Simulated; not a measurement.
# CrSi4Mo: a closer look at a trial structure, part 2 of 4

Aim: for this structure of CrSi4Mo, compute bands, density of states and charges, tighten the relaxation, test it by its phonons and repeat the electronic structure at other levels of theory.

DFT PBE, scalar-relativistic, plane waves, PAW. The steps go on from the part before.

**4. Tight relaxation for the response runs, on the response runs' mesh and smearing**

Contents of input.yaml:

```yaml
crystal:
  lattice:
    - [3.1557819826, 0.0, 0.0]
    - [0.0, 3.1557819826, 0.0]
    - [0.0, 0.0, 7.7049274519]
  atoms:
    - { symbol: Cr, position: [0.5, 0.5, 0.5] }
    - { symbol: Si, position: [0.0, 0.0, 0.6577907231] }
    - { symbol: Si, position: [0.5, 0.5, 0.1720999795] }
    - { symbol: Si, position: [0.0, 0.0, 0.3422092769] }
    - { symbol: Si, position: [0.5, 0.5, 0.8279000205] }
    - { symbol: Mo, position: [0.0, 0.0, 0.0] }
basis:
  ecutwfc: 420
kpoints:
  mp_grid: { grid: [12, 12, 6] }
hamiltonian:
  xc: pbe
scf:
  occupations: { method: fermi_dirac, width: 0.15 }
output:
  forces: true
  stress: true
  eigenvalues: true
relax:
  adjacent_minimum: "off"
  f_tol: 0.001
  max_steps: 60
  cell: { stress_tol: 0.01 }
```

Run with:

```sh
> dft run input.yaml --threads 1 --pin off --max-ram 2560MiB --backend cpu --events-out ev --progress --plain --runs-dir out
```

The log of the run:

```text
Warning: RAYON_NUM_THREADS=1 ignored (pool sized by the plan → 1); use --threads N
band count auto-derived: 29 (N_el = 44.0; filled up to band 22; 28 by the electrons, moments and atoms)
Engine: dft, x86_64-unknown-linux-gnu
Pseudopotentials: kind: paw
Pseudopotential: Cr, paw, valence charge 14, recommended cutoff 420 eV (normal), Cr.paw
Pseudopotential: Si, paw, valence charge 4, recommended cutoff 420 eV (normal), Si.paw
Pseudopotential: Mo, paw, valence charge 14, recommended cutoff 420 eV (normal), Mo.paw
Functional definition: PBE
  parameter kappa = 0.804
  parameter beta = 0.06672455060314922
  exchange = pbe_x(kappa = kappa, mu = beta*pi^2/3)
  correlation = pbe_c(beta = beta)
Crystal: 6 atoms, lattice volume = 76.733 Å³
Basis set: ecut = 420 eV, 1521 PW (Γ), exchange–correlation on 48×48×108 points (8 copies of the dense FFT grid, shifted against one another)
Bands: 29, of which v1, the nominal top of the filled ones, is band 22 counted from 1 (21 counted from 0)
Symmetry: 16 space group operations
Space group: P4/mmm (ITA 123), of the structure as read, at distance tolerance 4.2e-5 Å
k-points: 112 of 864
Non-local potential: Cr, projectors of the file, l = 0: 3, l = 1: 2, l = 2: 3, l = 3: 1
Non-local potential: Si, projectors of the file, l = 0: 2, l = 1: 2, l = 2: 2
Non-local potential: Mo, projectors of the file, l = 0: 3, l = 1: 2, l = 2: 2, l = 3: 1
PAW form: soft (Blöchl's): semilocal exchange-correlation on the pseudo side does not see the compensation charge
PAW one-centre angular grid: Cr, 590 points (default); XC on 64 Gauss nodes
PAW one-centre angular grid: Si, 110 points (default); XC on 64 Gauss nodes
PAW one-centre angular grid: Mo, 590 points (default); XC on 64 Gauss nodes
Initial density: superposition of atomic densities (neutral atoms: chi_scale 0, normalization atom), corrected by the library's trained network
Initial wavefunctions: pseudopotential atomic-orbital guess
Functional: x = pbe(κ = 0.804, μ = 0.2195149727645171), c = pbe(β = 0.06672455060314922)
SCF iter   1: F=—  HF=-10879.534221 eV  |F-HF|=—  |Δ(HF+E_count)|=         —  Δρ=5.81e-3  dr2=4.32e-2  ethr=1.77e-3  ⟨swp⟩=6.2  Hψ=14348  notcnv=0
preconditioner: auto → Kerker (q_TF=auto, 2.487 Å⁻¹)  [metal: Δε(μ)=0.002 eV  Ē_g=7.043 eV  σ=0.150 eV  W_gap=0.00  n_scr=18 (ndim 8)  ℏωp=22.4 eV  f_vac=0.000  D(μ)=0.91/eV (n_scr^D=2)]
SCF iter   2: F=—  HF=-10879.532005 eV  |F-HF|=—  |Δ(HF+E_count)|=   2.22e-3  Δρ=3.39e-3  dr2=2.04e-2  ethr=9.83e-5  ⟨swp⟩=1.0  Hψ=4146  notcnv=0
SCF iter   3: F=—  HF=-10879.530181 eV  |F-HF|=—  |Δ(HF+E_count)|=   1.82e-3  Δρ=7.41e-4  dr2=4.58e-4  ethr=4.65e-5  ⟨swp⟩=1.3  Hψ=3301  notcnv=0
SCF iter   4: F=—  HF=-10879.530123 eV  |F-HF|=—  |Δ(HF+E_count)|=   5.82e-5  Δρ=1.80e-4  dr2=1.41e-4  ethr=1.04e-6  ⟨swp⟩=2.5  Hψ=4846  notcnv=0
SCF iter   5: F=—  HF=-10879.530107 eV  |F-HF|=—  |Δ(HF+E_count)|=   1.61e-5  Δρ=5.74e-5  dr2=9.46e-6  ethr=3.20e-7  ⟨swp⟩=1.3  Hψ=3393  notcnv=0
SCF iter   6: F=—  HF=-10879.530155 eV  |F-HF|=—  |Δ(HF+E_count)|=   4.80e-5  Δρ=3.57e-5  dr2=2.07e-6  ethr=2.15e-8  ⟨swp⟩=2.0  Hψ=4263  notcnv=0
SCF iter   7: F=-10879.530154 eV  HF=-10879.530154 eV  |F-HF|=1.84e-8  |Δ(HF+E_count)|=   1.40e-7  Δρ=5.48e-6  dr2=2.84e-8  ethr=2.27e-10  ⟨swp⟩=3.6  Hψ=12178  notcnv=0
SCF 1 converged in 7 iterations: F = -10879.530154 eV  dr2 = 2.84e-8
relax step   1: F+E_penalty+E_count = -10879.53015445 eV  Δ(F+E_penalty+E_count) = +0.000e0 eV  max|allowed force component| = 3.253e-2 eV/Å  Δτ_max = 0.0000 Å  P = +0.192 GPa  Ω = 76.733 Å³  (7 SCF iters, dr2 threshold 1.00e-7 eV, accepted)
Crystal: 6 atoms, lattice volume = 76.799 Å³
Initial density: handed on by an earlier stage of this run
Initial wavefunctions: those handed on with the density
iter 1 solved again at ethr=1.07e-7 eV; its pass at ethr=3.10e-3 eV (dr2=4.71e-5 eV) is discarded
SCF iter   1: F=—  HF=-10879.530210 eV  |F-HF|=—  |Δ(HF+E_count)|=         —  Δρ=2.17e-4  dr2=4.98e-5  ethr=1.07e-7  ⟨swp⟩=2.0  Hψ=15148  notcnv=0
preconditioner: auto → Kerker (q_TF=auto, 2.486 Å⁻¹)  [metal: Δε(μ)=0.089 eV  Ē_g=7.026 eV  σ=0.150 eV  W_gap=0.15  n_scr=18 (ndim 8)  ℏωp=22.4 eV  f_vac=0.000  D(μ)=0.93/eV (n_scr^D=2)]
SCF iter   2: F=—  HF=-10879.530253 eV  |F-HF|=—  |Δ(HF+E_count)|=   4.30e-5  Δρ=9.24e-5  dr2=9.83e-6  ethr=1.07e-7  ⟨swp⟩=1.1  Hψ=3254  notcnv=0
SCF iter   3: F=—  HF=-10879.530252 eV  |F-HF|=—  |Δ(HF+E_count)|=   1.17e-6  Δρ=2.61e-5  dr2=7.93e-7  ethr=2.23e-8  ⟨swp⟩=1.0  Hψ=3250  notcnv=0
iter 4 did not close the SCF: its close was put off for the readings that it lacked (scf_convergence_deferred on its scf_iter line)
SCF iter   4: F=-10879.530252 eV  HF=-10879.530252 eV  |F-HF|=1.49e-8  |Δ(HF+E_count)|=   8.70e-8  Δρ=5.67e-6  dr2=2.25e-8  ethr=1.80e-9  ⟨swp⟩=1.8  Hψ=3518  notcnv=0
iter 5 did not close the SCF: its close was put off for the readings that it lacked (scf_convergence_deferred on its scf_iter line)
SCF iter   5: F=-10879.530252 eV  HF=-10879.530252 eV  |F-HF|=9.20e-10  |Δ(HF+E_count)|=   5.32e-9  Δρ=1.22e-6  dr2=1.22e-9  ethr=5.10e-11  ⟨swp⟩=2.0  Hψ=5487  notcnv=0
SCF iter   6: F=-10879.530252 eV  HF=-10879.530252 eV  |F-HF|=3.49e-10  |Δ(HF+E_count)|=  2.04e-10  Δρ=4.97e-7  dr2=3.93e-10  ethr=2.78e-12  ⟨swp⟩=1.0  Hψ=8664  notcnv=0
SCF 2 converged in 6 iterations: F = -10879.530252 eV  dr2 = 3.93e-10
relax step   2: F+E_penalty+E_count = -10879.53025200 eV  Δ(F+E_penalty+E_count) = -9.754e-5 eV  max|allowed force component| = 1.141e-2 eV/Å  Δτ_max = 0.0017 Å  P = -0.014 GPa  Ω = 76.799 Å³  energy of the carried Pulay correction = -1.739e-5 eV  (6 SCF iters, dr2 threshold 3.11e-7 eV, accepted)
Crystal: 6 atoms, lattice volume = 76.798 Å³
iter 1 solved again at ethr=1.22e-8 eV; its pass at ethr=3.10e-3 eV (dr2=5.35e-6 eV) is discarded
SCF iter   1: F=—  HF=-10879.530214 eV  |F-HF|=—  |Δ(HF+E_count)|=         —  Δρ=5.75e-5  dr2=5.55e-6  ethr=1.22e-8  ⟨swp⟩=2.0  Hψ=15142  notcnv=0
preconditioner: auto → Kerker (q_TF=auto, 2.486 Å⁻¹)  [metal: Δε(μ)=0.085 eV  Ē_g=7.026 eV  σ=0.150 eV  W_gap=0.14  n_scr=18 (ndim 8)  ℏωp=22.4 eV  f_vac=0.000  D(μ)=0.93/eV (n_scr^D=2)]
SCF iter   2: F=—  HF=-10879.530261 eV  |F-HF|=—  |Δ(HF+E_count)|=   4.66e-5  Δρ=2.63e-5  dr2=1.58e-6  ethr=1.22e-8  ⟨swp⟩=1.0  Hψ=3248  notcnv=0
SCF iter   3: F=—  HF=-10879.530260 eV  |F-HF|=—  |Δ(HF+E_count)|=   2.36e-7  Δρ=9.63e-6  dr2=1.77e-7  ethr=3.58e-9  ⟨swp⟩=1.2  Hψ=3391  notcnv=0
iter 4 did not close the SCF: its close was put off for the readings that it lacked (scf_convergence_deferred on its scf_iter line)
SCF iter   4: F=-10879.530260 eV  HF=-10879.530260 eV  |F-HF|=6.01e-9  |Δ(HF+E_count)|=   2.30e-8  Δρ=2.30e-6  dr2=7.48e-9  ethr=4.01e-10  ⟨swp⟩=1.5  Hψ=3387  notcnv=0
iter 5 did not close the SCF: its close was put off for the readings that it lacked (scf_convergence_deferred on its scf_iter line)
SCF iter   5: F=-10879.530260 eV  HF=-10879.530260 eV  |F-HF|=3.82e-10  |Δ(HF+E_count)|=   1.61e-9  Δρ=8.22e-7  dr2=4.85e-10  ethr=1.70e-11  ⟨swp⟩=2.0  Hψ=5434  notcnv=0
SCF iter   6: F=-10879.530260 eV  HF=-10879.530260 eV  |F-HF|=1.09e-10  |Δ(HF+E_count)|=  1.27e-10  Δρ=3.16e-7  dr2=1.24e-10  ethr=1.10e-12  ⟨swp⟩=1.4  Hψ=9589  notcnv=0
SCF 3 converged in 6 iterations: F = -10879.530260 eV  dr2 = 1.24e-10
relax step   3: F+E_penalty+E_count = -10879.53026030 eV  Δ(F+E_penalty+E_count) = -8.302e-6 eV  max|allowed force component| = 2.627e-3 eV/Å  Δτ_max = 0.0004 Å  P = -0.008 GPa  Ω = 76.798 Å³  energy of the carried Pulay correction = -1.705e-5 eV  (6 SCF iters, dr2 threshold 8.14e-9 eV, accepted)
Crystal: 6 atoms, lattice volume = 76.794 Å³
iter 1 solved again at ethr=6.57e-10 eV; its pass at ethr=3.10e-3 eV (dr2=2.89e-7 eV) is discarded
SCF iter   1: F=—  HF=-10879.530215 eV  |F-HF|=—  |Δ(HF+E_count)|=         —  Δρ=1.46e-5  dr2=3.07e-7  ethr=6.57e-10  ⟨swp⟩=2.1  Hψ=15011  notcnv=0
preconditioner: auto → Kerker (q_TF=auto, 2.486 Å⁻¹)  [metal: Δε(μ)=0.085 eV  Ē_g=7.027 eV  σ=0.150 eV  W_gap=0.14  n_scr=18 (ndim 8)  ℏωp=22.4 eV  f_vac=0.000  D(μ)=0.93/eV (n_scr^D=2)]
SCF iter   2: F=—  HF=-10879.530262 eV  |F-HF|=—  |Δ(HF+E_count)|=   4.71e-5  Δρ=6.50e-6  dr2=7.44e-8  ethr=6.57e-10  ⟨swp⟩=2.0  Hψ=4708  notcnv=0
SCF iter   3: F=—  HF=-10879.530262 eV  |F-HF|=—  |Δ(HF+E_count)|=   1.65e-8  Δρ=1.74e-6  dr2=5.02e-9  ethr=1.69e-10  ⟨swp⟩=2.5  Hψ=4555  notcnv=0
iter 4 did not close the SCF: its close was put off for the readings that it lacked (scf_convergence_deferred on its scf_iter line)
SCF iter   4: F=-10879.530262 eV  HF=-10879.530262 eV  |F-HF|=1.58e-10  |Δ(HF+E_count)|=   1.31e-9  Δρ=4.38e-7  dr2=2.16e-10  ethr=1.14e-11  ⟨swp⟩=2.0  Hψ=4487  notcnv=0
iter 5 did not close the SCF: its close was put off for the readings that it lacked (scf_convergence_deferred on its scf_iter line)
SCF iter   5: F=-10879.530262 eV  HF=-10879.530262 eV  |F-HF|=7.28e-12  |Δ(HF+E_count)|=  2.36e-11  Δρ=7.70e-8  dr2=5.46e-12  ethr=1.00e-12  ⟨swp⟩=1.9  Hψ=4398  notcnv=0
SCF iter   6: F=-10879.530262 eV  HF=-10879.530262 eV  |F-HF|=3.64e-12  |Δ(HF+E_count)|=    0.00e0  Δρ=2.15e-8  dr2=7.45e-13  ethr=1.00e-12  ⟨swp⟩=1.9  Hψ=7729  notcnv=0
SCF 4 converged in 6 iterations: F = -10879.530262 eV  dr2 = 7.45e-13
relax step   4: F+E_penalty+E_count = -10879.53026180 eV  Δ(F+E_penalty+E_count) = -1.503e-6 eV  max|allowed force component| = 1.120e-4 eV/Å  Δτ_max = 0.0001 Å  P = +0.001 GPa  Ω = 76.794 Å³  energy of the carried Pulay correction = -1.606e-5 eV  (6 SCF iters, dr2 threshold 4.31e-10 eV, accepted)
Initial wavefunctions: pseudopotential atomic-orbital guess (no wavefunctions were taken with the density)
iter 1 solved again at ethr=1.19e-6 eV; its pass at ethr=3.10e-3 eV (dr2=5.22e-4 eV) is discarded
SCF iter   1: F=—  HF=-10879.530228 eV  |F-HF|=—  |Δ(HF+E_count)|=         —  Δρ=2.36e-6  dr2=2.91e-9  ethr=1.19e-6  ⟨swp⟩=2.9  Hψ=21378  notcnv=0
eigensolver tolerance schedule: the retry pair's looser diagonalisation over-reported the residual by 179049.48 of it (diagonalisation noise at an unbounded share of the residual, at the tolerance the schedule requests for it); recorded, not acted on — ethr = c·dr2/N_el stays at c = 1.0e-1
SCF iter   2: F=—  HF=-10879.530277 eV  |F-HF|=—  |Δ(HF+E_count)|=   4.92e-5  Δρ=1.08e-6  dr2=5.70e-10  ethr=6.62e-12  ⟨swp⟩=3.2  Hψ=7874  notcnv=0
SCF iter   3: F=—  HF=-10879.530277 eV  |F-HF|=—  |Δ(HF+E_count)|=  5.64e-11  Δρ=7.32e-7  dr2=2.33e-10  ethr=1.30e-12  ⟨swp⟩=1.0  Hψ=3248  notcnv=0
SCF iter   4: F=—  HF=-10879.530277 eV  |F-HF|=—  |Δ(HF+E_count)|=  6.37e-11  Δρ=1.22e-7  dr2=7.25e-12  ethr=1.00e-12  ⟨swp⟩=1.1  Hψ=3271  notcnv=0
iter 5 did not close the SCF: its close was put off for the readings that it lacked (scf_convergence_deferred on its scf_iter line)
SCF iter   5: F=-10879.530277 eV  HF=-10879.530277 eV  |F-HF|=0.00e0  |Δ(HF+E_count)|=  1.82e-12  Δρ=3.27e-8  dr2=9.33e-13  ethr=1.00e-12  ⟨swp⟩=1.0  Hψ=3248  notcnv=0
iter 6 did not close the SCF: its close was put off for the readings that it lacked (scf_convergence_deferred on its scf_iter line)
SCF iter   6: F=-10879.530277 eV  HF=-10879.530277 eV  |F-HF|=0.00e0  |Δ(HF+E_count)|=    0.00e0  Δρ=2.49e-8  dr2=4.22e-13  ethr=1.00e-12  ⟨swp⟩=1.0  Hψ=3248  notcnv=0
iter 7 did not close the SCF: its close was put off for the readings that it lacked (scf_convergence_deferred on its scf_iter line)
SCF iter   7: F=-10879.530277 eV  HF=-10879.530277 eV  |F-HF|=3.64e-12  |Δ(HF+E_count)|=  3.64e-12  Δρ=1.42e-8  dr2=1.37e-13  ethr=1.00e-12  ⟨swp⟩=1.0  Hψ=3248  notcnv=0
iter 8 did not close the SCF: its close was put off for the readings that it lacked (scf_convergence_deferred on its scf_iter line)
SCF iter   8: F=-10879.530277 eV  HF=-10879.530277 eV  |F-HF|=0.00e0  |Δ(HF+E_count)|=  3.64e-12  Δρ=5.77e-9  dr2=2.37e-14  ethr=1.00e-12  ⟨swp⟩=1.0  Hψ=3248  notcnv=0
SCF iter   9: F=-10879.530277 eV  HF=-10879.530277 eV  |F-HF|=7.28e-12  |Δ(HF+E_count)|=  3.64e-12  Δρ=2.63e-9  dr2=5.12e-15  ethr=1.00e-12  ⟨swp⟩=2.0  Hψ=8497  notcnv=0
SCF 5 converged in 9 iterations: F = -10879.530277 eV  dr2 = 5.12e-15
relax step   5: F+E_penalty+E_count = -10879.53027688 eV  Δ(F+E_penalty+E_count) = -1.508e-5 eV  max|allowed force component| = 1.176e-4 eV/Å  Δτ_max = 0.0000 Å  P = +0.001 GPa  Ω = 76.794 Å³  stress off target by 1.82e-3 GPa  SCF on the basis re-selected at this cell (its energy is not comparable with the rows above)  (9 SCF iters)
basis re-selected at this cell: Δ(F+E_penalty+E_count) = -1.508e-5 eV, ΔP = +0.000 GPa vs the last step (what re-selecting the basis moved, of the pressure what is left beyond the Pulay correction that the steps carried, after the strain that the cell walked since its last selection, with what the two solves' SCF thresholds leave and, on support functions, any second-order correction that the steps lacked; it is no measure of the basis error at this ecutwfc). This SCF's stress stands 1.82e-3 GPa from its target on what of the cell is left free (relax.cell.stress_tol is 1.00e-2 GPa) and its largest allowed force component is 1.18e-4 eV/Å (relax.f_tol is 1.00e-3 eV/Å): within both
SCF converged after 9 iterations
Free energy (F): -10879.530277 eV
Harris-Foulkes:  -10879.530277 eV  (|F-HF|=7.28e-12)
Internal energy: -10879.451773 eV  (E = F + TS)
E sigma→0 (E₀):  -10879.491025 eV
Entropy (-TS):   -0.078503 eV (-13.084 meV/atom)
Fermi energy:    15.359583 eV
--- Per-component energies (eV) ---
  E_band       = -185.898147
  E_kinetic    = 964.674967
  E_local      = -2926.876441  (includes V_loc(G=0)·N_el)
  E_nonlocal   = 321.379875
  E_hartree    = 1228.071502
  E_xc         = -553.027168
  E_vxc        = -606.643398  (∫ρ·V_xc dr)
  E_paw        = -6447.889718  (= ΣΔE_a)
  E_vpaw       = -394.576568  (= ΣTr[D̂ρ^β])
  E_aug_tail   = 0.000414  (compensation charges beyond the density's cutoff)
  E_ewald      = -3465.785206
  E_smearing   = -0.078503  (= −TS)
  E_closure    = 0.000000  (closes the sum)
  Σ components = -10879.530277   (vs F -10879.530277, Δ=0.00e0)
--- Forces (eV/Å), atoms counted from 1 ---
  atom   1  Cr     0.00000000    -0.00000000     0.00000000
  atom   2  Si     0.00000000     0.00000000    -0.00011755
  atom   3  Si     0.00000000     0.00000000     0.00011126
  atom   4  Si     0.00000000     0.00000000     0.00011755
  atom   5  Si     0.00000000     0.00000000    -0.00011126
  atom   6  Mo     0.00000000     0.00000000     0.00000000
  max |Σ_I F_I| component: 6.61e-30 eV/Å
--- Stress (GPa, compression-positive) ---
        0.001818       0.000000       0.000000
        0.000000       0.001818       0.000000
        0.000000       0.000000       0.000627
  P = ⅓ Tr σ = 0.0014 GPa (0.014 kbar)
--- Band table (eV; the first three rows and the last of 112) ---
  k-point 0: bands = ["-56.1424", "-45.2945", "-27.5551", "-27.5551", "-27.4292", "-19.4929", "-19.3427", "-19.3427", "1.6768", "3.5171", "5.1937", "9.2819", "12.0062", "12.0117", "13.0539", "13.0539", "13.1585", "13.4776", "14.8917", "14.8917", "14.9032", "14.9032", "15.3025", "16.0289", "18.4161", "18.6748", "18.7581", "18.9789", "18.9789"]
  k-point 1: bands = ["-56.1424", "-45.2945", "-27.5550", "-27.5550", "-27.4292", "-19.4929", "-19.3427", "-19.3427", "1.7482", "3.2507", "5.5515", "8.9019", "12.0209", "12.3325", "13.0996", "13.0996", "13.1397", "13.5128", "14.3824", "14.3824", "15.3032", "15.4953", "15.4953", "16.0279", "17.8664", "18.4366", "18.4366", "18.8683", "19.2395"]
  k-point 2: bands = ["-56.1424", "-45.2945", "-27.5550", "-27.5550", "-27.4292", "-19.4930", "-19.3427", "-19.3427", "1.9574", "2.7713", "6.3035", "8.0953", "12.0400", "12.9074", "13.1016", "13.2255", "13.2255", "13.5797", "13.9715", "13.9715", "15.3046", "16.0260", "16.1632", "16.1632", "17.4429", "17.6576", "17.6576", "18.7151", "19.1593"]
  k-point 111: bands = ["-56.1336", "-45.2516", "-27.6105", "-27.6105", "-27.4157", "-19.5896", "-19.5896", "-19.4230", "6.4713", "6.8190", "8.8325", "8.8325", "9.3680", "9.3923", "9.4949", "9.4949", "12.4053", "12.6922", "12.6922", "12.8577", "13.8128", "13.8128", "15.5075", "16.2880", "16.2986", "17.9179", "17.9858", "18.3220", "18.5438"]
--- Relaxed structure (4 steps of the walk, 4 accepted, 1 SCFs on fresh bases) ---
  F+E_penalty+E_count = -10879.53027688 eV   max|allowed force component| = 1.176e-4 eV/Å   (the final SCF, on the basis selected at the relaxed cell)
  cell:  # Å, volume = 76.7941 Å³
    - [3.1561173015481496, -6.844095935197387e-36, 0.0]
    - [-6.844095935197387e-36, 3.1561173015481496, 0.0]
    - [0.0, 0.0, 7.709415409983928]
  atoms:
    - { symbol: Cr, position: [0.5, 0.5, 0.5] }
    - { symbol: Si, position: [4.320873414171743e-37, -5.17759831525752e-37, 0.6578652320392291] }
    - { symbol: Si, position: [0.5, 0.5, 0.17233099209377503] }
    - { symbol: Si, position: [7.002794843657653e-37, -7.077292661143372e-38, 0.342134767960771] }
    - { symbol: Si, position: [0.5, 0.5, 0.8276690079062251] }
    - { symbol: Mo, position: [9.982707543086441e-37, -1.303711806000095e-37, -7.328928598329855e-22] }
```

It took 84 s on 1 thread of Intel Xeon at 2.70GHz, shared host; peak memory 0.54 GiB.

Step by step:

| step | energy from step 1 (eV/cell) | largest force component (eV/Å) | pressure (GPa) | volume (Å³) |
| --- | --- | --- | --- | --- |
| 1 | 0.0000 | 0.0325 | 0.19 | 76.73 |
| 2 | -0.0001 | 0.0114 | -0.01 | 76.80 |
| 3 | -0.0001 | 0.0026 | -0.01 | 76.80 |
| 4 | -0.0001 | 0.0001 | 0.00 | 76.79 |
| 5 | -0.0001 | 0.0001 | 0.00 | 76.79 |

Step 1 is the start. Step 5 repeats the geometry before it on a plane-wave basis chosen anew for that cell, so its energy need not be comparable with the rows above.

|  | before | after | change |
| --- | --- | --- | --- |
| a (Å) | 3.156 | 3.156 | 0.0 % |
| b (Å) | 3.156 | 3.156 | 0.0 % |
| c (Å) | 7.705 | 7.709 | +0.1 % |
| volume (Å³/atom) | 12.79 | 12.80 | +0.1 % |
| shortest distance (Å) | 2.432 | 2.434 | +0.1 % |
| space group (0.01 Å) | P4/mmm | P4/mmm | same |

Forces and stress were held to the start's 16 operations: a distortion of lower symmetry was not tested.

**5. Changing settings: dispersion d4**

Contents of input.yaml:

```yaml
crystal:
  lattice:
    - [3.1561173015, 0.0, 0.0]
    - [0.0, 3.1561173015, 0.0]
    - [0.0, 0.0, 7.70941541]
  atoms:
    - { symbol: Cr, position: [0.5, 0.5, 0.5] }
    - { symbol: Si, position: [0.0, 0.0, 0.657865232] }
    - { symbol: Si, position: [0.5, 0.5, 0.1723309921] }
    - { symbol: Si, position: [0.0, 0.0, 0.342134768] }
    - { symbol: Si, position: [0.5, 0.5, 0.8276690079] }
    - { symbol: Mo, position: [0.0, 0.0, 0.0] }
basis:
  ecutwfc: 420
kpoints:
  mp_grid: { grid: [12, 12, 6] }
hamiltonian:
  xc: pbe
  dispersion: d4
scf:
  occupations: { method: fermi_dirac, width: 0.15 }
output:
  forces: true
  eigenvalues: true
  stress: true
```

Run with:

```sh
> dft run input.yaml --threads 1 --pin off --max-ram 2560MiB --backend cpu --events-out ev --progress --plain --runs-dir out
```

The log of the run, shortened:

```text
Warning: RAYON_NUM_THREADS=1 ignored (pool sized by the plan → 1); use --threads N
band count auto-derived: 29 (N_el = 44.0; filled up to band 22; 28 by the electrons, moments and atoms)
[...]
[... 3 set-up lines as earlier in the session ...]
[...]
  atom   3  Si     0.00000000     0.00000000    -0.00590638
  atom   4  Si     0.00000000     0.00000000     0.01197917
  atom   5  Si     0.00000000     0.00000000     0.00590638
  atom   6  Mo     0.00000000     0.00000000     0.00000000
[...]
--- Stress (GPa, compression-positive) ---
       -6.109753       0.000000       0.000000
        0.000000      -6.109753       0.000000
        0.000000       0.000000      -6.341971
  P = ⅓ Tr σ = -6.1872 GPa (-61.872 kbar)
--- Band table (eV; the first three rows and the last of 112) ---
[...]
```

Wall time 15 s (1 thread of Intel Xeon at 2.70GHz, shared host); peak memory 0.52 GiB.

```
    run     ending                                     energy change  pressure (GPa)  gap (eV)  force (eV/Å)  cycles  time
 step 4  converged                                                 0             0.0      0.00          0.00      34  84 s
variant  converged  -524.8 meV/atom (offset of the dispersion model)            -6.2      0.00          0.01       7  15 s
```

Changing the dispersion term moves the energy by -524.8 meV/atom, and the pressure goes from 0.0 to -6.2 GPa. The dispersion term adds attraction between atoms and pulls the pressure down.

[end of part 2 of 4]
